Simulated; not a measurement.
# ScCuO2: stress in a strained cell

Aim: deform ScCuO2 (zz strain of +1 %) and compute stress, forces and field gradients with LAPW, PAW and all-electron datasets made for the crystal.

Computed with an electronic-structure code (DFT PBEsol, scalar-relativistic, unless a step's input says otherwise).

**1. The system as given**

It takes space group R-3m (No. 166, trigonal). Conventional cell: a = 3.215 Å, b = 3.215 Å, c = 17.089 Å, α = 90.00°, β = 90.00°, γ = 120.00°. Sc (site symmetry -3m) is surrounded by 6 O at 2.13 Å. Cu (site symmetry -3m) has 2 O at 1.80 Å as nearest neighbours. O (site symmetry 3m) has 1 Cu at 1.80 Å and 3 Sc at 2.13 Å as nearest neighbours.

Coordinates:

```xyz
4
Lattice="1.6077 0.9282 5.6963 -1.6077 0.9282 5.6963 0.0000 -1.8565 5.6963" Properties=species:S:1:pos:R:3 pbc="T T T"
Sc    0.0000    0.0000    8.5445
Cu    0.0000    0.0000    0.0000
O     0.0000    0.0000    1.7978
O     0.0000    0.0000   15.2912
```

Atoms are numbered in the order of the input: Sc1, Cu2, O3, O4.

**2. The deformed structure**

Space group R-3m before, R-3m after.

**3. All-electron LAPW**

File input.yaml:

```yaml
crystal:
  lattice:
    - [1.6077489855, 0.9282343096, 5.7532933]
    - [-1.6077489855, 0.9282343096, 5.7532933]
    - [0.0, -1.8564686191, 5.7532933]
  atoms:
    - { symbol: Sc, position: [0.5, 0.5, 0.5] }
    - { symbol: Cu, position: [0.0, 0.0, 0.0] }
    - { symbol: O, position: [0.1052, 0.1052, 0.1052] }
    - { symbol: O, position: [0.8948, 0.8948, 0.8948] }
kpoints:
  mp_grid: { grid: [12, 12, 12] }
  band_path:
    path:
      - [0.0, 0.0, 0.0]
      - [0.5, 0.5, 0.5]
      - [0.8159796789, 0.1840203211, 0.5]
      - [0.5, -0.1840203211, 0.1840203211]
      - [0.5, 0.0, 0.0]
      - [0.0, 0.0, 0.0]
      - [0.3420101606, -0.3420101606, 0.0]
      - [0.6579898394, 0.0, 0.3420101606]
      - [0.5, 0.0, 0.5]
    npoints: 5
scf:
  occupations: { method: fermi_dirac, width: 0.05 }
hamiltonian:
  xc: pbesol
  pseudopotentials: { kind: all_electron, lapw: { basis_error: 0.001 } }
output:
  forces: true
  stress: true
  eigenvalues: true
```

The run is started by

```
> dft run input.yaml --threads 1 --pin off --max-ram 4096MiB --backend cpu --events-out ev --progress --plain --runs-dir out
```

Log (excerpt; [...] marks lines left out):

```text
LAPW: plane waves up to 11.587 Å⁻¹, error target 1.0e-3 eV per atom; small_component_spin mean_spin; O in spheres of 0.810 Å, 8 of its electrons in bands, Dirac shells []; Sc in spheres of 1.006 Å, 19 of its electrons in bands, Dirac shells []; Cu in spheres of 1.006 Å, 19 of its [...]
Pseudopotentials: kind: all_electron
Pseudopotential: Sc, LAPW, valence charge 19, Koelling and Harmon's equation, gaussian nucleus
Pseudopotential: Cu, LAPW, valence charge 19, Koelling and Harmon's equation, gaussian nucleus
Pseudopotential: O, LAPW, valence charge 8, Koelling and Harmon's equation, gaussian nucleus
Functional definition: PBEsol
[...]
Crystal: 4 atoms, lattice volume = 51.516 Å³
Basis set: ecut = 511.5446923152016 eV, 1317 PW (Γ), FFT grids on a1−a3, a2−a3, a3, exchange–correlation at level 2
Bands: 33, of which v1, the nominal top of the filled ones, is band 27 counted from 1 (26 counted from 0)
Symmetry: 12 space group operations
Space group: R-3m (ITA 166), of the structure as read, at distance tolerance 3.7e-5 Å
k-points: 189 of 1728
[...]
SCF iter   1: F=—  HF=-69862.938460 eV  |F-HF|=—  |Δ(HF+E_count)|=         —  Δρ=1.70e-1  dr2=2.81e1  ethr=5.20e-2  ⟨swp⟩=2.0  Hψ=38689  notcnv=0
[...]
the basis was enlarged: its passes take 477.8 KiB over the memory plan, 1 of 1 planned eigensolver slots
[...]
SCF iter  11: F=-69857.105514 eV  HF=-69857.105514 eV  |F-HF|=5.29e-8  |Δ(HF+E_count)|=   2.68e-7  Δρ=7.75e-6  dr2=3.60e-8  ethr=8.20e-10  ⟨swp⟩=3.0  Hψ=19031  notcnv=0
[...]
NSCF: frozen V_eff on 41 k-points
SCF converged after 11 iterations
Free energy (F): -69857.105514 eV
[...]
E sigma→0 (E₀):  -69857.105514 eV
Fermi energy:    10.469019 eV
[...]
--- Forces (eV/Å), atoms counted from 1 ---
  atom   1  Sc    -0.00000000    -0.00000000    -0.00000000
  atom   2  Cu     0.00000000     0.00000000     0.00000000
  atom   3  O      0.00000000     0.00000000     0.63979938
  atom   4  O      0.00000000    -0.00000000    -0.63979938
[...]
--- Stress (GPa, compression-positive) ---
       -4.043813       0.000000       0.000000
        0.000000      -4.043813      -0.000000
        0.000000      -0.000000      -6.113601
  P = ⅓ Tr σ = -4.7337 GPa (-47.337 kbar)
--- Band table (eV; the first three rows and the last of 189) ---
[...]
```

Wall time 3.1 min (1 thread of Arm Neoverse V2, shared host); peak memory 1.9 GiB.

Read from it: pressure -4.73 GPa; gap 2.07 eV, direct at L; largest force 0.640 eV/Å.

**4. PAW with frozen cores**

File input.yaml:

```yaml
crystal:
  lattice:
    - [1.6077489855, 0.9282343096, 5.7532933]
    - [-1.6077489855, 0.9282343096, 5.7532933]
    - [0.0, -1.8564686191, 5.7532933]
  atoms:
    - { symbol: Sc, position: [0.5, 0.5, 0.5] }
    - { symbol: Cu, position: [0.0, 0.0, 0.0] }
    - { symbol: O, position: [0.1052, 0.1052, 0.1052] }
    - { symbol: O, position: [0.8948, 0.8948, 0.8948] }
kpoints:
  mp_grid: { grid: [12, 12, 12] }
scf:
  occupations: { method: fermi_dirac, width: 0.05 }
hamiltonian:
  xc: pbesol
  pseudopotentials: { kind: paw }
output:
  forces: true
  stress: true
  eigenvalues: true
  efg: { contact_densities: true }
```

The run is started by

```
> dft run input.yaml --threads 1 --pin off --max-ram 4096MiB --backend cpu --events-out ev --progress --plain --runs-dir out
```

Log (excerpt; [...] marks lines left out):

```text
[...]
Pseudopotentials: kind: paw
Pseudopotential: Sc, paw, valence charge 11, recommended cutoff 420 eV (normal)
Pseudopotential: Cu, paw, valence charge 19, recommended cutoff 420 eV (normal)
Pseudopotential: O, paw, valence charge 6, recommended cutoff 420 eV (normal)
[... 1 set-up line as earlier in the session ...]
[...]
Crystal: 4 atoms, lattice volume = 51.516 Å³
Basis set: ecut = 420 eV, 1027 PW (Γ), FFT grids on a1−a3, a2−a3, a3, exchange–correlation on 48×48×90 points (8 copies of the dense FFT grid, shifted against one another)
Bands: 26, of which v1, the nominal top of the filled ones, is band 21 counted from 1 (20 counted from 0)
[... 2 set-up lines as earlier in the session ...]
k-points: 189 of 1728
[...]
--- Stress (GPa, compression-positive) ---
       -4.060577       0.000000       0.000000
        0.000000      -4.060577      -0.000000
        0.000000      -0.000000      -6.182256
  P = ⅓ Tr σ = -4.7678 GPa (-47.678 kbar)
--- PAW observables at the nuclei: V_zz in 10²¹ V/m², potentials from the cell's mean, atoms counted from 1 ---
  atom   1  Sc V_zz =    +2.823760   η = 0.0000   by run symmetry: allowed
            electrostatic potential = -2368.889156 V   contact ρ = 48427.820150 e/Å³
  atom   2  Cu V_zz =    -5.626597   η = 0.0000   by run symmetry: allowed
            electrostatic potential = -3755.724999 V   contact ρ = 147252.245007 e/Å³
  atom   3  O  V_zz =    +4.292230   η = 0.0000   by run symmetry: allowed
            electrostatic potential = -623.080259 V   contact ρ = 2142.603127 e/Å³
  atom   4  O  V_zz =    +4.292230   η = 0.0000   by run symmetry: allowed
            electrostatic potential = -623.080259 V   contact ρ = 2142.603127 e/Å³
--- Band table (eV; the first three rows and the last of 189) ---
[... band rows left out ...]
[...]
```

Run time: 11 s. Hardware: 1 thread of Arm Neoverse V2, shared host; peak memory 0.52 GiB.

Read from it: pressure -4.77 GPa; gap on the k mesh 2.07 eV; largest force 0.637 eV/Å; Vzz Sc1 2.82 (η = 0.00), Cu2 -5.63 (η = 0.00), O3 4.29 (η = 0.00) (10²¹ V/m²).

**5. All-electron PAW on datasets made for the crystal**

Changes to input.yaml since step 4:

```diff
@@ -16,3 +16,3 @@
   xc: pbesol
-  pseudopotentials: { kind: paw }
+  pseudopotentials: { kind: all_electron, datasets: crystal }
 output:
```

The run is started by

```
> dft run input.yaml --threads 1 --pin off --max-ram 4096MiB --backend cpu --events-out ev --progress --plain --runs-dir out
```

Log (excerpt; [...] marks lines left out):

```text
[...]
[... 1 set-up line as earlier in the session ...]
Pseudopotential: Sc, paw, valence charge 11, recommended cutoff 520 eV (normal), Koelling and Harmon's equation, gaussian nucleus
Pseudopotential: Cu, paw, valence charge 19, recommended cutoff 520 eV (normal), Koelling and Harmon's equation, gaussian nucleus
Pseudopotential: O, paw, valence charge 6, recommended cutoff 520 eV (normal), Koelling and Harmon's equation, gaussian nucleus
[... 1 set-up line as earlier in the session ...]
[...]
Crystal: 4 atoms, lattice volume = 51.516 Å³
Basis set: ecut = 520 eV, 1365 PW (Γ), FFT grids on a1−a3, a2−a3, a3, exchange–correlation on 48×48×90 points (8 copies of the dense FFT grid, shifted against one another)
Bands: 26, of which v1, the nominal top of the filled ones, is band 21 counted from 1 (20 counted from 0)
[... 1 set-up line as earlier in the session ...]
[...]
--- Stress (GPa, compression-positive) ---
       -4.043946       0.000000       0.000000
        0.000000      -4.043946      -0.000000
        0.000000      -0.000000      -6.116003
  P = ⅓ Tr σ = -4.7346 GPa (-47.346 kbar)
--- PAW observables at the nuclei: V_zz in 10²¹ V/m², potentials from the cell's mean, atoms counted from 1 ---
  atom   1  Sc V_zz =    +2.983493   η = 0.0000   by run symmetry: allowed
            electrostatic potential = -2367.405700 V   contact ρ = 48473.149274 e/Å³
  atom   2  Cu V_zz =    -5.571589   η = 0.0000   by run symmetry: allowed
            electrostatic potential = -3754.221852 V   contact ρ = 147322.584869 e/Å³
  atom   3  O  V_zz =    +4.227497   η = 0.0000   by run symmetry: allowed
            electrostatic potential = -622.306665 V   contact ρ = 2143.124354 e/Å³
  atom   4  O  V_zz =    +4.227497   η = 0.0000   by run symmetry: allowed
            electrostatic potential = -622.306665 V   contact ρ = 2143.124354 e/Å³
--- Band table (eV; the first three rows and the last of 189) ---
[... band rows left out ...]
[...]
```

Wall time 77 s (1 thread of Arm Neoverse V2, shared host); peak memory 1.8 GiB.

Result: pressure -4.73 GPa; gap on the k mesh 2.07 eV; largest force 0.640 eV/Å; Vzz Sc1 2.98 (η = 0.00), Cu2 -5.57 (η = 0.00), O3 4.23 (η = 0.00) (10²¹ V/m²).

**6. Stress and forces compared**

Stress (GPa, compression positive):

| method | xx | yy | zz | yz | xz | xy |
| --- | --- | --- | --- | --- | --- | --- |
| LAPW | -4.04 | -4.04 | -6.11 | 0.00 | 0.00 | 0.00 |
| PAW | -4.06 | -4.06 | -6.18 | 0.00 | 0.00 | 0.00 |
| crystal datasets | -4.04 | -4.04 | -6.12 | 0.00 | 0.00 | 0.00 |

Forces (eV/Å):

| atom | LAPW x | LAPW y | LAPW z | PAW x | PAW y | PAW z | crystal datasets x | crystal datasets y | crystal datasets z |
| --- | --- | --- | --- | --- | --- | --- | --- | --- | --- |
| Sc1 | 0.000 | 0.000 | 0.000 | 0.000 | 0.000 | 0.000 | 0.000 | 0.000 | 0.000 |
| Cu2 | 0.000 | 0.000 | 0.000 | 0.000 | 0.000 | 0.000 | 0.000 | 0.000 | 0.000 |
| O3 | 0.000 | 0.000 | 0.640 | 0.000 | 0.000 | 0.637 | 0.000 | 0.000 | 0.640 |
| O4 | 0.000 | 0.000 | -0.640 | 0.000 | 0.000 | -0.637 | 0.000 | 0.000 | -0.640 |

```
          method  pressure (GPa)  gap on the k mesh (eV)  largest force (eV/Å)  Vzz Sc1 (10²¹ V/m²)  Vzz Cu2 (10²¹ V/m²)  Vzz O3 (10²¹ V/m²)  SCF cycles, all passes
            LAPW           -4.73                    2.07                 0.640                    –                    –                   –                      11
             PAW           -4.77                    2.07                 0.637                 2.82                -5.63                4.29                       7
crystal datasets           -4.73                    2.07                 0.640                 2.98                -5.57                4.23                      12
```

**7. What came out**

| quantity | value |
| --- | --- |
| pressure | LAPW -4.73, PAW -4.77, crystal datasets -4.73 GPa |
| largest shear or deviatoric stress (LAPW) | 1.38 GPa |

In words: The largest part of the stress beyond the pressure is 1.38 GPa in size, in the zz component; the atoms are carried along and not relaxed. No run of the undeformed cell stands beside it, so the pressure holds what the given cell had before the change. PAW: stress within 0.07 GPa of LAPW, forces within 3 meV/Å. Crystal datasets: stress within 0.01 GPa of LAPW, forces within 1 meV/Å.
